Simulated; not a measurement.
# ZrB2: response to strain, part 2 of 2

Aim: deform ZrB2 (equal xx and yy strain of -2 %) and compute stress, forces and field gradients with LAPW, PAW and all-electron datasets made for the crystal.

DFT LDA; a database cell (COD). «Crystal datasets» are all-electron PAW datasets made for this crystal. Earlier steps stand in the parts before.

## (5) All-electron PAW on datasets made for the crystal

Contents of input.yaml:

```yaml
crystal:
  lattice:
    - [3.101699829, 0.0, 0.0]
    - [-1.5508499145, 2.6861508469, 0.0]
    - [0.0, 0.0, 3.52]
  atoms:
    - { symbol: Zr, position: [0.0, 0.0, 0.0] }
    - { symbol: B, position: [0.3333333333, 0.6666666667, 0.5] }
    - { symbol: B, position: [0.6666666667, 0.3333333333, 0.5] }
kpoints:
  mp_grid: { grid: [13, 13, 10] }
scf:
  occupations: { method: fermi_dirac, width: 0.03 }
hamiltonian:
  xc: lda
  pseudopotentials: { kind: all_electron, datasets: crystal }
output:
  forces: true
  stress: true
  eigenvalues: true
  efg: { contact_densities: true }
```

Run with:

```bash
> dft run input.yaml --threads 1 --pin off --max-ram 4096MiB --backend cpu --events-out ev --progress --plain --runs-dir out
```

The log of the run:

```text
hamiltonian.pseudopotentials.datasets: crystal makes datasets for this crystal and solves the spheres of its atoms anew in each pass: cutoff 320.0 eV, the density's 1280.0 eV; for an error of 0.50 meV an atom under PBE, 1.5 meV for the cell; an energy difference from a run of another recipe may be off by several times the error for the cell, under r2SCAN by more, where some 0.1 meV an atom stays at smaller errors; B in spheres of 0.894 Å, 3 of its electrons in bands; Zr in spheres of 1.376 Å, 12 of its electrons in bands
Zr: output.efg is read without spin–orbit coupling, which moves field gradients at and beside such atoms by some per cent and up to a factor of two; PAW files take it under magnetization.noncollinear and magnetization.spin_orbit
Engine: dft
Pseudopotentials: kind: all_electron
Pseudopotential: Zr, paw, valence charge 12, recommended cutoff 320 eV (normal), Koelling and Harmon's equation, gaussian nucleus
Pseudopotential: B, paw, valence charge 3, recommended cutoff 320 eV (normal), Koelling and Harmon's equation, gaussian nucleus
Functional definition: SPW92
  exchange = slater_x
  correlation = pw_c
Crystal: 3 atoms, lattice volume = 29.327 Å³
Basis set: ecut = 320 eV, 389 PW (Γ)
Bands: 13, of which v1, the nominal top of the filled ones, is band 9 counted from 1 (8 counted from 0)
Symmetry: 24 space group operations
Space group: P6/mmm (ITA 191), of the structure as read, at distance tolerance 3.1e-5 Å
k-points: 126 of 1690
Non-local potential: Zr, projectors of the file, l = 0: 2, l = 1: 2, l = 2: 2
Non-local potential: B, projectors of the file, l = 0: 1, l = 1: 1
PAW form: soft (Blöchl's): semilocal exchange-correlation on the pseudo side does not see the compensation charge
PAW one-centre angular grid: Zr, 590 points (default); XC on its mesh's 1891 points in the sphere
PAW one-centre angular grid: B, 110 points (default); XC on its mesh's 1939 points in the sphere
Initial density: superposition of atomic densities (neutral atoms: chi_scale 0, normalization atom)
Initial wavefunctions: pseudopotential atomic-orbital guess
Functional: x = slater, c = lda
iter 1 solved again at ethr=2.22e-2 eV; its pass at ethr=1.00e-1 eV (dr2=4.00e0 eV) is discarded
SCF iter   1: F=—  HF=-99165.216261 eV  |F-HF|=—  |Δ(HF+E_count)|=         —  Δρ=8.85e-2  dr2=4.13e0  ethr=2.22e-2  ⟨swp⟩=2.0  Hψ=8866  notcnv=0
preconditioner: auto → none  [insulator: Δε(μ)=0.180 eV  Ē_g=17.253 eV  σ=0.030 eV  W_gap=0.76  n_scr=8 (ndim 8)  ℏωp=27.4 eV  f_vac=0.000  D(μ)=0.37/eV (n_scr^D=0)  ε∞_Penn≈3.5]
SCF iter   2: F=—  HF=-99164.402530 eV  |F-HF|=—  |Δ(HF+E_count)|=   8.14e-1  Δρ=3.52e-2  dr2=6.79e-1  ethr=2.22e-2  ⟨swp⟩=3.9  Hψ=4568  notcnv=0  defer=4
iter 3 solved again at ethr=2.71e-4 eV; its pass at ethr=3.77e-3 eV (dr2=4.88e-2 eV) is discarded
SCF iter   3: F=—  HF=-99164.263883 eV  |F-HF|=—  |Δ(HF+E_count)|=   1.39e-1  Δρ=1.35e-2  dr2=5.03e-2  ethr=2.71e-4  ⟨swp⟩=2.2  Hψ=8480  notcnv=0  defer=14
SCF iter   4: F=—  HF=-99164.287040 eV  |F-HF|=—  |Δ(HF+E_count)|=   2.32e-2  Δρ=3.96e-3  dr2=2.03e-3  ethr=2.71e-4  ⟨swp⟩=3.3  Hψ=4157  notcnv=0  defer=3
SCF iter   5: F=—  HF=-99164.291476 eV  |F-HF|=—  |Δ(HF+E_count)|=   4.44e-3  Δρ=7.99e-4  dr2=6.11e-5  ethr=1.13e-5  ⟨swp⟩=3.0  Hψ=3679  notcnv=0  defer=2
SCF iter   6: F=—  HF=-99164.293588 eV  |F-HF|=—  |Δ(HF+E_count)|=   2.11e-3  Δρ=3.23e-4  dr2=8.08e-6  ethr=3.39e-7  ⟨swp⟩=3.0  Hψ=4443  notcnv=0  defer=1
SCF iter   7: F=—  HF=-99164.293601 eV  |F-HF|=—  |Δ(HF+E_count)|=   1.33e-5  Δρ=8.92e-5  dr2=5.47e-7  ethr=4.49e-8  ⟨swp⟩=3.0  Hψ=3182  notcnv=0  defer=1
SCF iter   8: F=-99164.293602 eV  HF=-99164.293602 eV  |F-HF|=4.47e-9  |Δ(HF+E_count)|=   7.93e-7  Δρ=9.35e-6  dr2=1.45e-8  ethr=3.04e-9  ⟨swp⟩=3.0  Hψ=3298  notcnv=0  defer=1
SCF 1 converged in 8 iterations: F = -99164.293597 eV  dr2 = 1.45e-8
  Residual-converged pass: ⟨swp⟩=3.8  Hψ=4059  notcnv=0  max |occ|·‖R‖ = 6.5e-6 eV (tolerance 6.5e-6 eV)  dr2=1.39e-8  dr2_onsite=1.09e-8  max |Δocc| = 1.4e-9
SCF converged after 8 iterations
Free energy (F): -99164.293597 eV
Harris-Foulkes:  -99164.293597 eV  (|F-HF|=4.47e-9)
Internal energy: -99164.292573 eV  (E = F + TS)
E sigma→0 (E₀):  -99164.293085 eV
Entropy (-TS):   -0.001025 eV (-0.342 meV/atom)
Past the cutoff: the bands carry plane waves up to 1.75 times it, of which those up to 1.5 times it add -0.000413 eV an atom, each by itself; the spheres take 0.000196 eV an atom off the energy for waves past 1.75 times it
By the cutoff:   a pressure is off by up to 0.008 GPa (1.2 times the spheres' own share and the shells' term, over an atom's volume, and 0.004 GPa: a bound that held against runs at twice the plane waves)
Past the cutoffs: a stress includes 0.0015 GPa for waves and charges beyond them, in addition to the slope of what the spheres take
In the spheres:  the bands' charges fall short by 4.3e-7 e at most (sound up to 1e-3)
Fermi energy:    17.932572 eV
--- Per-component energies (eV) ---
  The terms above E_closure are by the made datasets' own strengths, without shells solved beside the bands.
--- Forces (eV/Å), atoms counted from 1 ---
  atom   1  Zr    -0.00000000    -0.00000000     0.00000000
  atom   2  B      0.00000000    -0.00000000     0.00000000
  atom   3  B      0.00000000     0.00000000     0.00000000
  max |Σ_I F_I| component: 5.55e-17 eV/Å
--- Stress (GPa, compression-positive) ---
        5.433596       0.000000       0.000000
       -0.000000       5.433596       0.000000
        0.000000       0.000000      -1.238014
  P = ⅓ Tr σ = 3.2097 GPa (32.097 kbar)
--- PAW observables at the nuclei: V_zz in 10²¹ V/m², potentials from the cell's mean, atoms counted from 1 ---
  atom   1  Zr V_zz =    +4.996085   η = 0.0000   by run symmetry: allowed
            electrostatic potential = -5927.421655 V   contact ρ = 488427.724606 e/Å³
  atom   2  B  V_zz =    +0.175424   η = 0.0000   by run symmetry: allowed
            electrostatic potential = -332.005601 V   contact ρ = 475.500005 e/Å³
  atom   3  B  V_zz =    +0.175424   η = 0.0000   by run symmetry: allowed
            electrostatic potential = -332.005601 V   contact ρ = 475.500005 e/Å³
--- Band table (eV; the first three rows and the last of 126) ---
  k-point 0: bands = ["-30.4994", "-8.7853", "-8.1015", "-8.1015", "5.0573", "15.1180", "15.2800", "15.2800", "15.4558", "21.4770", "21.4770"]
  k-point 1: bands = ["-30.4973", "-8.8257", "-8.0989", "-8.0989", "5.2157", "14.2274", "15.3750", "15.3750", "16.3002", "20.7684", "20.7684"]
  k-point 2: bands = ["-30.4920", "-8.9296", "-8.0920", "-8.0920", "5.6591", "13.1459", "15.6549", "15.6549", "17.2828", "19.7855", "19.7855"]
  k-point 125: bands = ["-30.3087", "-8.9273", "-8.8511", "-8.7605", "8.7246", "9.4688", "12.8802", "15.1679", "15.2951", "21.9826", "24.0874"]
```

Run time: 10 s. Hardware: 1 thread of Arm Neoverse V2, shared host; peak memory 0.49 GiB.

This run gives: pressure 3.21 GPa; no gap; Vzz Zr1 5.00 (η = 0.00), B2 0.18 (η = 0.00) (10²¹ V/m²).

## (6) Side by side

Stress (GPa, compression positive):

```tsv
method	xx	yy	zz	yz	xz	xy
LAPW	5.43	5.43	-1.24	0.00	0.00	0.00
PAW	5.46	5.46	-1.28	0.00	0.00	0.00
crystal datasets	5.43	5.43	-1.24	0.00	0.00	0.00
```

```
          method  pressure (GPa)  Vzz Zr1 (10²¹ V/m²)  Vzz B2 (10²¹ V/m²)  SCF cycles, by the record's count
            LAPW            3.21                    –                   –                                  7
             PAW            3.21                 4.95                0.15                                  6
crystal datasets            3.21                 5.00                0.18                                  8
```

## (7) What came out

The summary covers parts 1 to 2.

```
                                 quantity                                           value
                                 pressure  LAPW 3.21, PAW 3.21, crystal datasets 3.21 GPa
largest shear or deviatoric stress (LAPW)                                        4.45 GPa
```

What this shows: The largest part of the stress beyond the pressure is 4.45 GPa in size, in the zz component; the atoms are carried along and not relaxed. No run of the undeformed cell stands beside it, so pressure and stress hold what the given cell had before the change, as far as its symmetry allows. PAW: stress within 0.05 GPa of LAPW. Crystal datasets: stress within 0.01 GPa of LAPW.
